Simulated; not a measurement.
# CH7Al2N: one molecule under many settings

Aim: run CH7Al2N under a spread of inputs, and see what each costs and gives.

Program: an electronic-structure code, Gaussian basis. Level of theory: the settings change from run to run. These are calculated values, not measurements.

### 1 The relaxed structure

The geometry comes from an earlier relaxation with PBE0-D4 in a triple-zeta def2 set; it is a stationary point, not always the lowest conformer.

SMILES `[CH3][Al]([NH2])[AlH2]`, 11 atoms, charge 0, spin multiplicity 1.

Atoms are counted from 1 here; the program's logs count them from 0.

Bond lengths: C1–Al2 1.958 Å, C1–H5 1.095 Å, C1–H6 1.094 Å, C1–H7 1.095 Å, Al2–N3 1.777 Å, Al2–Al4 2.600 Å, N3–H8 1.008 Å, N3–H9 1.008 Å, Al4–H10 1.598 Å, Al4–H11 1.599 Å. Angles: Al2–C1–H5 111.2°, Al2–C1–H6 112.6°, Al2–C1–H7 111.0°, H5–C1–H6 107.8°, H5–C1–H7 106.3°, H6–C1–H7 107.7°, C1–Al2–N3 117.5°, C1–Al2–Al4 127.2°, N3–Al2–Al4 115.3°, Al2–N3–H8 125.6°, Al2–N3–H9 124.5°, H8–N3–H9 109.9°, Al2–Al4–H10 123.4°, Al2–Al4–H11 121.7°, H10–Al4–H11 114.9°.

As a file:

```
C    -0.7472    1.7701    0.2287
Al   -0.0124   -0.0436    0.1675
N     0.0611   -0.9518    1.6929
Al    0.8921   -1.3019   -1.9204
H    -0.0279    2.5015   -0.1541
H    -1.0281    2.0754    1.2406
H    -1.6375    1.8542   -0.4037
H    -0.2412   -0.6132    2.5933
H     0.4119   -1.8923    1.7799
H     1.0389   -0.6250   -3.3602
H     1.3554   -2.8304   -1.8440
```

### 2 r2SCAN/def2-TZVPP

Options: unrestricted orbitals, density fitting with cc-pVTZ-jkfit.

in.yaml reads:

```yaml
crystal:
  periodic: [false, false, false]
  atoms:
    - {symbol: C, position_ang: [-0.747237, 1.770099, 0.228696]}
    - {symbol: Al, position_ang: [-0.012368, -0.043621, 0.167472]}
    - {symbol: N, position_ang: [0.061119, -0.951779, 1.692857]}
    - {symbol: Al, position_ang: [0.892135, -1.301871, -1.920401]}
    - {symbol: H, position_ang: [-0.027851, 2.501496, -0.154143]}
    - {symbol: H, position_ang: [-1.028079, 2.075445, 1.240619]}
    - {symbol: H, position_ang: [-1.637495, 1.854160, -0.403697]}
    - {symbol: H, position_ang: [-0.241203, -0.613165, 2.593323]}
    - {symbol: H, position_ang: [0.411877, -1.892325, 1.779915]}
    - {symbol: H, position_ang: [1.038881, -0.625029, -3.360179]}
    - {symbol: H, position_ang: [1.355420, -2.830411, -1.843964]}
basis:
  gaussian: {orbitals: def2-TZVPP, fitting: {mean_field: cc-pVTZ-jkfit}}
magnetization: {spin_polarized: true, initial_magnetization: 0}
hamiltonian: {xc: {name: r2SCAN}}
output: {forces: true}
```

Started as:

```sh
$ dft run in.yaml --threads 2 --pin off --events-out ev --progress --plain --max-ram 4352MiB
```

The log of the run:

```text
Functional definition: r2SCAN
  name "r2SCAN"
  cite "Furness, Kaplan, Ning, Perdew & Sun, J. Phys. Chem. Lett. 11, 8208 (2020) doi:10.1021/acs.jpclett.0c02405"
  cite "Furness, Kaplan, Ning, Perdew & Sun, J. Phys. Chem. Lett. 11, 9248 (2020) doi:10.1021/acs.jpclett.0c03077"
  parent r2scan
  parameter k0 = 0.174
  parameter k1 = 0.065
  parameter a1 = 4.9479
  exchange = r2scan_x(k0 = k0, k1 = k1, a1 = a1)
  correlation = r2scan_c
610 factors; integrals over basis functions are off by at most 8.1e-1 eV
mean field evaluation 1: about -15817.1054 eV, gradient 6.4e1 eV
mean field evaluation 2: about -15749.4499 eV, gradient 1.1e2 eV
mean field evaluation 4: about -15833.4798 eV, gradient 1.1e1 eV
mean field evaluation 8: about -15834.0499 eV, gradient 1.9e-1 eV
mean field evaluation 16: about -15834.0501 eV, gradient 4.4e-5 eV
mean field -15834.05008246 eV, -581.8906078256 hartree, gradient 4.4e-5 eV, S^2 0.000000; 1 other end points of the search recorded, 0 dependent functions left out
the calculation of the forces begins
reference -15834.05010206 eV, -581.8906085462 hartree; 23, 23 occupied and 221, 221 virtual orbitals, 610 factors
Total energy: -15834.05010206 eV, -581.8906085462 hartree
Atom 0 at    -0.747237     1.770099     0.228696 Å, force     0.011241    -0.036125     0.009469 eV/Å
Atom 1 at    -0.012368    -0.043621     0.167472 Å, force    -0.000931     0.032453    -0.057828 eV/Å
Atom 2 at     0.061119    -0.951779     1.692857 Å, force    -0.004903     0.020261    -0.032088 eV/Å
Atom 3 at     0.892135    -1.301871    -1.920401 Å, force     0.017899    -0.015804    -0.025698 eV/Å
Atom 4 at    -0.027851     2.501496    -0.154143 Å, force    -0.031007     0.004927     0.008862 eV/Å
Atom 5 at    -1.028079     2.075445     1.240619 Å, force    -0.003366     0.015213    -0.020328 eV/Å
Atom 6 at    -1.637495     1.854160    -0.403697 Å, force     0.014956     0.025907     0.015861 eV/Å
Atom 7 at    -0.241203    -0.613165     2.593323 Å, force     0.002988    -0.024949     0.047776 eV/Å
Atom 8 at     0.411877    -1.892325     1.779915 Å, force     0.000466    -0.022830     0.043188 eV/Å
Atom 9 at     1.038881    -0.625029    -3.360179 Å, force    -0.000772    -0.023428     0.021217 eV/Å
Atom 10 at     1.355420    -2.830411    -1.843964 Å, force    -0.006571     0.024376    -0.010432 eV/Å
Dipole moment:    -0.085786     0.046724     0.330762 e Å
```

It took 9 s on 2 threads of Arm Neoverse V2, shared host; peak memory 0.4 GiB.

Largest force 0.066 eV/Å, dipole 1.66 D, ⟨S²⟩ 0.000.

### 3 B97/pcseg-2

Set apart from the defaults: unrestricted orbitals, density fitting with def2-universal-jkfit.

in.yaml: that of step 2 with these lines changed.

```diff
@@ -15,5 +15,5 @@
 basis:
-  gaussian: {orbitals: def2-TZVPP, fitting: {mean_field: cc-pVTZ-jkfit}}
+  gaussian: {orbitals: pcseg-2, fitting: {mean_field: def2-universal-jkfit}}
 magnetization: {spin_polarized: true, initial_magnetization: 0}
-hamiltonian: {xc: {name: r2SCAN}}
+hamiltonian: {xc: {name: B97}}
 output: {forces: true}
```

The command is unchanged.

The log of the run:

```text
Functional definition: B97
  name "B97"
  cite "Becke, J. Chem. Phys. 107, 8554 (1997) doi:10.1063/1.475007"
  parameter cx = 0.1943
  parameter cx0 = 0.8094
  parameter cx1 = 0.5073
  parameter cx2 = 0.7481
  parameter css0 = 0.1737
  parameter css1 = 2.3487
  parameter css2 = -2.4868
  parameter cos0 = 0.9454
  parameter cos1 = 0.7471
  parameter cos2 = -4.5961
  exchange = spin_sum(e_x_unif_s*poly(b97_u_x, cx0, cx1, cx2)) + cx*exact_x
  correlation = spin_sum(e_c_pw_same_spin*poly(b97_u_same, css0, css1, css2))
      + integral(e_c_pw_opposite_spin*poly(b97_u_opposite, cos0, cos1, cos2))
534 factors; integrals over basis functions are off by at most 1.3e0 eV
mean field evaluation 1: about -15818.9792 eV, gradient 6.1e1 eV
mean field evaluation 2: about -15765.2222 eV, gradient 9.8e1 eV
mean field evaluation 4: about -15834.3139 eV, gradient 9.2e0 eV
mean field evaluation 8: about -15834.7763 eV, gradient 1.2e-1 eV
mean field -15834.77638106 eV, -581.9172988072 hartree, gradient 5.2e-5 eV, S^2 0.000000; 0 other end points of the search recorded, 0 dependent functions left out
the calculation of the forces begins
reference -15834.77642139 eV, -581.9173002891 hartree; 23, 23 occupied and 203, 203 virtual orbitals, 534 factors
Total energy: -15834.77642139 eV, -581.9173002891 hartree
Atom 0 at    -0.747237     1.770099     0.228696 Å, force    -0.021916     0.053416    -0.010722 eV/Å
Atom 1 at    -0.012368    -0.043621     0.167472 Å, force     0.004006     0.027486    -0.070107 eV/Å
Atom 2 at     0.061119    -0.951779     1.692857 Å, force     0.007958    -0.049565     0.052875 eV/Å
Atom 3 at     0.892135    -1.301871    -1.920401 Å, force     0.049145    -0.056451    -0.104466 eV/Å
Atom 4 at    -0.027851     2.501496    -0.154143 Å, force     0.010264     0.032228    -0.003873 eV/Å
Atom 5 at    -1.028079     2.075445     1.240619 Å, force    -0.012380     0.021865     0.022813 eV/Å
Atom 6 at    -1.637495     1.854160    -0.403697 Å, force    -0.028695     0.019487    -0.010244 eV/Å
Atom 7 at    -0.241203    -0.613165     2.593323 Å, force    -0.011375     0.000906     0.067162 eV/Å
Atom 8 at     0.411877    -1.892325     1.779915 Å, force     0.013603    -0.056064     0.041237 eV/Å
Atom 9 at     1.038881    -0.625029    -3.360179 Å, force    -0.002976    -0.013048     0.018041 eV/Å
Atom 10 at     1.355420    -2.830411    -1.843964 Å, force    -0.007634     0.019740    -0.002716 eV/Å
Dipole moment:    -0.078182     0.043286     0.296783 e Å
```

Wall time 12 s (2 threads of Arm Neoverse V2, shared host); peak memory 0.51 GiB.

Largest force 0.129 eV/Å, dipole 1.49 D, ⟨S²⟩ 0.000.

### 4 SVWN5/def2-SVPD

in.yaml: that of step 3 with these lines changed.

```diff
@@ -15,5 +15,4 @@
 basis:
-  gaussian: {orbitals: pcseg-2, fitting: {mean_field: def2-universal-jkfit}}
-magnetization: {spin_polarized: true, initial_magnetization: 0}
-hamiltonian: {xc: {name: B97}}
+  gaussian: {orbitals: def2-SVPD}
+hamiltonian: {xc: {name: SVWN5}}
 output: {forces: true}
```

The command is unchanged.

The log of the run:

```text
Functional definition: SVWN5
  name "SVWN5"
  cite "Dirac, Proc. Camb. Phil. Soc. 26, 376 (1930) doi:10.1017/S0305004100016108"
  cite "Slater, Phys. Rev. 81, 385 (1951) doi:10.1103/PhysRev.81.385"
  cite "Vosko, Wilk & Nusair, Can. J. Phys. 58, 1200 (1980) doi:10.1139/p80-159"
  exchange = slater_x
  correlation = vwn5_c
1250 factors; their error is unknown
mean field evaluation 1: about -15731.1058 eV, gradient 8.9e1 eV
mean field evaluation 2: about -15644.4349 eV, gradient 1.7e2 eV
mean field evaluation 4: about -15748.0990 eV, gradient 2.0e1 eV
mean field evaluation 8: about -15749.0524 eV, gradient 9.7e-2 eV
mean field evaluation 16: about -15748.9765 eV, gradient 6.2e-5 eV
mean field -15748.97654298 eV, -578.7642129149 hartree, gradient 6.2e-5 eV, S^2 0.000000; 0 other end points of the search recorded, 0 dependent functions left out
the calculation of the forces begins
reference -15748.97660451 eV, -578.7642151759 hartree; 23, 23 occupied and 121, 121 virtual orbitals, 1250 factors
Total energy: -15748.97660451 eV, -578.7642151759 hartree
Atom 0 at    -0.747237     1.770099     0.228696 Å, force     0.251439    -0.641094     0.016747 eV/Å
Atom 1 at    -0.012368    -0.043621     0.167472 Å, force    -0.009120     0.196988    -0.351109 eV/Å
Atom 2 at     0.061119    -0.951779     1.692857 Å, force    -0.020543     0.247767    -0.426701 eV/Å
Atom 3 at     0.892135    -1.301871    -1.920401 Å, force    -0.092310     0.129642     0.244220 eV/Å
Atom 4 at    -0.027851     2.501496    -0.154143 Å, force     0.352479     0.347986    -0.195918 eV/Å
Atom 5 at    -1.028079     2.075445     1.240619 Å, force    -0.138457     0.143091     0.512631 eV/Å
Atom 6 at    -1.637495     1.854160    -0.403697 Å, force    -0.425784     0.036889    -0.315243 eV/Å
Atom 7 at    -0.241203    -0.613165     2.593323 Å, force    -0.221045     0.274515     0.618218 eV/Å
Atom 8 at     0.411877    -1.892325     1.779915 Å, force     0.252266    -0.654591     0.020476 eV/Å
Atom 9 at     1.038881    -0.625029    -3.360179 Å, force     0.009363     0.063165    -0.130201 eV/Å
Atom 10 at     1.355420    -2.830411    -1.843964 Å, force     0.041713    -0.144357     0.006880 eV/Å
Dipole moment:    -0.083553     0.051711     0.308873 e Å
```

Run time: 1.4 s. Hardware: 2 threads of Arm Neoverse V2, shared host.

Largest force 0.712 eV/Å, dipole 1.56 D.

### 5 HF/6-31G*

Set apart from the defaults: atoms shaken by 0.03 Å.

in.yaml reads:

```yaml
crystal:
  periodic: [false, false, false]
  atoms:
    - {symbol: C, position_ang: [-0.751423, 1.759810, 0.275588]}
    - {symbol: Al, position_ang: [0.037201, -0.002582, 0.172174]}
    - {symbol: N, position_ang: [0.057146, -0.955363, 1.673865]}
    - {symbol: Al, position_ang: [0.895469, -1.279961, -1.929695]}
    - {symbol: H, position_ang: [-0.038869, 2.542216, -0.161223]}
    - {symbol: H, position_ang: [-1.023697, 2.063791, 1.202042]}
    - {symbol: H, position_ang: [-1.639867, 1.799515, -0.420283]}
    - {symbol: H, position_ang: [-0.236263, -0.590897, 2.557384]}
    - {symbol: H, position_ang: [0.352292, -1.939567, 1.820255]}
    - {symbol: H, position_ang: [1.004938, -0.670802, -3.354589]}
    - {symbol: H, position_ang: [1.387640, -2.909285, -1.836237]}
basis:
  gaussian: {orbitals: "6-31G*"}
hamiltonian: {xc: {name: HF}}
output: {forces: true}
```

Same command.

The log of the run:

```text
Functional definition: HF
  name "HF"
  cite "Fock, Z. Phys. 61, 126 (1930) doi:10.1007/BF01340294"
  parent pbe
  exchange = exact_x
  correlation = 0
832 factors; integrals over basis functions are off by at most 6.7e-4 eV
mean field evaluation 1: about -15784.1257 eV, gradient 3.9e1 eV
mean field evaluation 2: about -15784.1581 eV, gradient 4.0e1 eV
mean field evaluation 4: about -15788.0671 eV, gradient 3.3e0 eV
mean field evaluation 8: about -15788.1181 eV, gradient 1.6e-4 eV
mean field -15788.11810743 eV, -580.2026388774 hartree, gradient 1.9e-5 eV, S^2 0.000000; 0 other end points of the search recorded, 0 dependent functions left out
the calculation of the forces begins
reference -15788.11810743 eV, -580.2026388774 hartree; 23, 23 occupied and 59, 59 virtual orbitals, 832 factors
Total energy: -15788.11810743 eV, -580.2026388774 hartree
Atom 0 at    -0.751423     1.759810     0.275588 Å, force     0.952516     0.745778    -4.613710 eV/Å
Atom 1 at     0.037201    -0.002582     0.172174 Å, force     0.159921    -0.787711     0.011236 eV/Å
Atom 2 at     0.057146    -0.955363     1.673865 Å, force     0.470558    -1.678883     0.634160 eV/Å
Atom 3 at     0.895469    -1.279961    -1.929695 Å, force     0.356852    -1.333923     0.463567 eV/Å
Atom 4 at    -0.038869     2.542216    -0.161223 Å, force    -0.974340    -1.059560     0.708132 eV/Å
Atom 5 at    -1.023697     2.063791     1.202042 Å, force    -1.004513     1.019534     2.942029 eV/Å
Atom 6 at    -1.639867     1.799515    -0.420283 Å, force     0.816805    -0.012809     0.911425 eV/Å
Atom 7 at    -0.236263    -0.590897     2.557384 Å, force    -0.055715     0.064187     0.024270 eV/Å
Atom 8 at     0.352292    -1.939567     1.820255 Å, force    -0.415978     1.670247    -0.465396 eV/Å
Atom 9 at     1.004938    -0.670802    -3.354589 Å, force     0.048589     0.231774    -0.583714 eV/Å
Atom 10 at     1.387640    -2.909285    -1.836237 Å, force    -0.354696     1.141367    -0.031999 eV/Å
Dipole moment:    -0.074576     0.134004     0.304914 e Å
```

It took 0.65 s on 2 threads of Arm Neoverse V2, shared host.

Largest force 4.770 eV/Å, dipole 1.64 D.

### 6 rPW86-PBE/6-31G*

Options: D3(BJ) dispersion, the search for lower states set to light.

in.yaml reads:

```yaml
crystal:
  periodic: [false, false, false]
  atoms:
    - {symbol: C, position_ang: [-0.747237, 1.770099, 0.228696]}
    - {symbol: Al, position_ang: [-0.012368, -0.043621, 0.167472]}
    - {symbol: N, position_ang: [0.061119, -0.951779, 1.692857]}
    - {symbol: Al, position_ang: [0.892135, -1.301871, -1.920401]}
    - {symbol: H, position_ang: [-0.027851, 2.501496, -0.154143]}
    - {symbol: H, position_ang: [-1.028079, 2.075445, 1.240619]}
    - {symbol: H, position_ang: [-1.637495, 1.854160, -0.403697]}
    - {symbol: H, position_ang: [-0.241203, -0.613165, 2.593323]}
    - {symbol: H, position_ang: [0.411877, -1.892325, 1.779915]}
    - {symbol: H, position_ang: [1.038881, -0.625029, -3.360179]}
    - {symbol: H, position_ang: [1.355420, -2.830411, -1.843964]}
basis:
  gaussian: {orbitals: "6-31G*"}
hamiltonian: {xc: {name: rPW86-PBE}, dispersion: d3bj}
scf: {lower_state_search: light}
```

The command is unchanged.

The log of the run:

```text
Functional definition: rPW86-PBE
  name "rPW86-PBE"
  cite "Murray, Lee & Langreth, J. Chem. Theory Comput. 5, 2754 (2009) doi:10.1021/ct900365q"
  cite "Perdew, Burke & Ernzerhof, Phys. Rev. Lett. 77, 3865 (1996) doi:10.1103/PhysRevLett.77.3865"
  parent pbe
  exchange = rpw86_x
  correlation = pbe_c
1071 factors; their error is unknown
mean field evaluation 1: about -15838.1392 eV, gradient 8.8e1 eV
mean field evaluation 2: about -15757.3872 eV, gradient 1.6e2 eV
mean field evaluation 4: about -15854.3518 eV, gradient 1.8e1 eV
mean field evaluation 8: about -15855.1290 eV, gradient 6.4e-2 eV
mean field evaluation 16: about -15855.0942 eV, gradient 1.7e-5 eV
mean field -15855.09419127 eV, -582.6639645602 hartree, gradient 1.7e-5 eV, S^2 0.000000; 0 other end points of the search recorded, 0 dependent functions left out
reference -15855.09432313 eV, -582.6639694062 hartree; 23, 23 occupied and 59, 59 virtual orbitals, 1071 factors
Total energy: -15855.28169130 eV, -582.6708550595 hartree
```

It took 2.5 s on 2 threads of Arm Neoverse V2, shared host.

### 7 PBE/def2-TZVPP

This run has charge -1, multiplicity 2.

in.yaml: that of step 6 with these lines changed.

```diff
@@ -15,4 +15,5 @@
 basis:
-  gaussian: {orbitals: "6-31G*"}
-hamiltonian: {xc: {name: rPW86-PBE}, dispersion: d3bj}
-scf: {lower_state_search: light}
+  gaussian: {orbitals: def2-TZVPP}
+total_charge: -1
+magnetization: {spin_polarized: true, initial_magnetization: 1}
+hamiltonian: {xc: {name: PBE}}
```

Launched as before.

The log of the run:

```text
Functional definition: PBE
  name "PBE"
  cite "Perdew, Burke & Ernzerhof, Phys. Rev. Lett. 77, 3865 (1996) doi:10.1103/PhysRevLett.77.3865"
  parent pbe
  parameter kappa = 0.804
  parameter beta = 0.06672455060314922
  exchange = pbe_x(kappa = kappa, mu = beta*pi^2/3)
  correlation = pbe_c(beta = beta)
1286 factors; their error is unknown
mean field evaluation 1: about -15815.2706 eV, gradient 5.0e1 eV
mean field evaluation 2: about -15784.7210 eV, gradient 8.7e1 eV
mean field evaluation 4: about -15826.5172 eV, gradient 7.2e0 eV
mean field evaluation 8: about -15826.8171 eV, gradient 2.2e-1 eV
mean field evaluation 16: about -15826.8011 eV, gradient 2.6e-4 eV
mean field -15826.80110069 eV, -581.6242126591 hartree, gradient 2.0e-5 eV, S^2 0.754969; 0 other end points of the search recorded, 0 dependent functions left out
reference -15826.80115640 eV, -581.6242147066 hartree; 24, 23 occupied and 220, 221 virtual orbitals, 1286 factors
Total energy: -15826.80115640 eV, -581.6242147066 hartree
```

Wall time 4.7 s (2 threads of Arm Neoverse V2, shared host); peak memory 0.34 GiB.

⟨S²⟩ 0.755.

### 8 wB97/x2c-TZVPPall

Options: charge +1, multiplicity 2.

in.yaml: that of step 7 with these lines changed.

```diff
@@ -15,5 +15,5 @@
 basis:
-  gaussian: {orbitals: def2-TZVPP}
-total_charge: -1
+  gaussian: {orbitals: x2c-TZVPPall}
+total_charge: 1
 magnetization: {spin_polarized: true, initial_magnetization: 1}
-hamiltonian: {xc: {name: PBE}}
+hamiltonian: {xc: {name: wB97}}
```

Launched as before.

The log of the run:

```text
Functional definition: wB97
  name "wB97"
  cite "Chai & Head-Gordon, J. Chem. Phys. 128, 084106 (2008) doi:10.1063/1.2834918"
  cite "Becke, J. Chem. Phys. 107, 8554 (1997) doi:10.1063/1.475007"
  parameter omega = 0.4/bohr
  parameter cx1 = 1.13116
  parameter cx2 = -2.74915
  parameter cx3 = 12.0900
  parameter cx4 = -5.71642
  parameter css1 = -2.55352
  parameter css2 = 11.8926
  parameter css3 = -26.9452
  parameter css4 = 17.0927
  parameter cos1 = 3.99051
  parameter cos2 = -17.0066
  parameter cos3 = 1.07292
  parameter cos4 = 8.88211
  # The coefficients of nought are those of the uniform gas.
  exchange = spin_sum(e_x_unif_sr(omega)*poly(b97_u_x, 1, cx1, cx2, cx3, cx4)) + exact_x_lr(omega)
  correlation = spin_sum(e_c_pw_same_spin*poly(b97_u_same, 1, css1, css2, css3, css4))
      + integral(e_c_pw_opposite_spin*poly(b97_u_opposite, 1, cos1, cos2, cos3, cos4))
1282 factors; their error is unknown
469 factors; integrals over basis functions are off by at most 3.4e-5 eV
mean field evaluation 1: about -15838.6415 eV, gradient 5.8e1 eV
mean field evaluation 2: about -15822.3987 eV, gradient 7.2e1 eV
mean field evaluation 4: about -15852.5333 eV, gradient 5.5e0 eV
mean field evaluation 8: about -15852.7934 eV, gradient 2.4e-1 eV
mean field evaluation 16: about -15852.7730 eV, gradient 3.1e-3 eV
mean field -15852.77301099 eV, -582.5786627584 hartree, gradient 8.0e-5 eV, S^2 0.762655; 2 other end points of the search recorded, 0 dependent functions left out
reference -15852.77299763 eV, -582.5786622673 hartree; 23, 22 occupied and 221, 222 virtual orbitals, 1282 factors
Total energy: -15852.77299763 eV, -582.5786622673 hartree
Relativity: scalar
```

Wall time 19 s (2 threads of Arm Neoverse V2, shared host); peak memory 0.61 GiB.

⟨S²⟩ 0.763.

(Continued in part 2 of 2.)
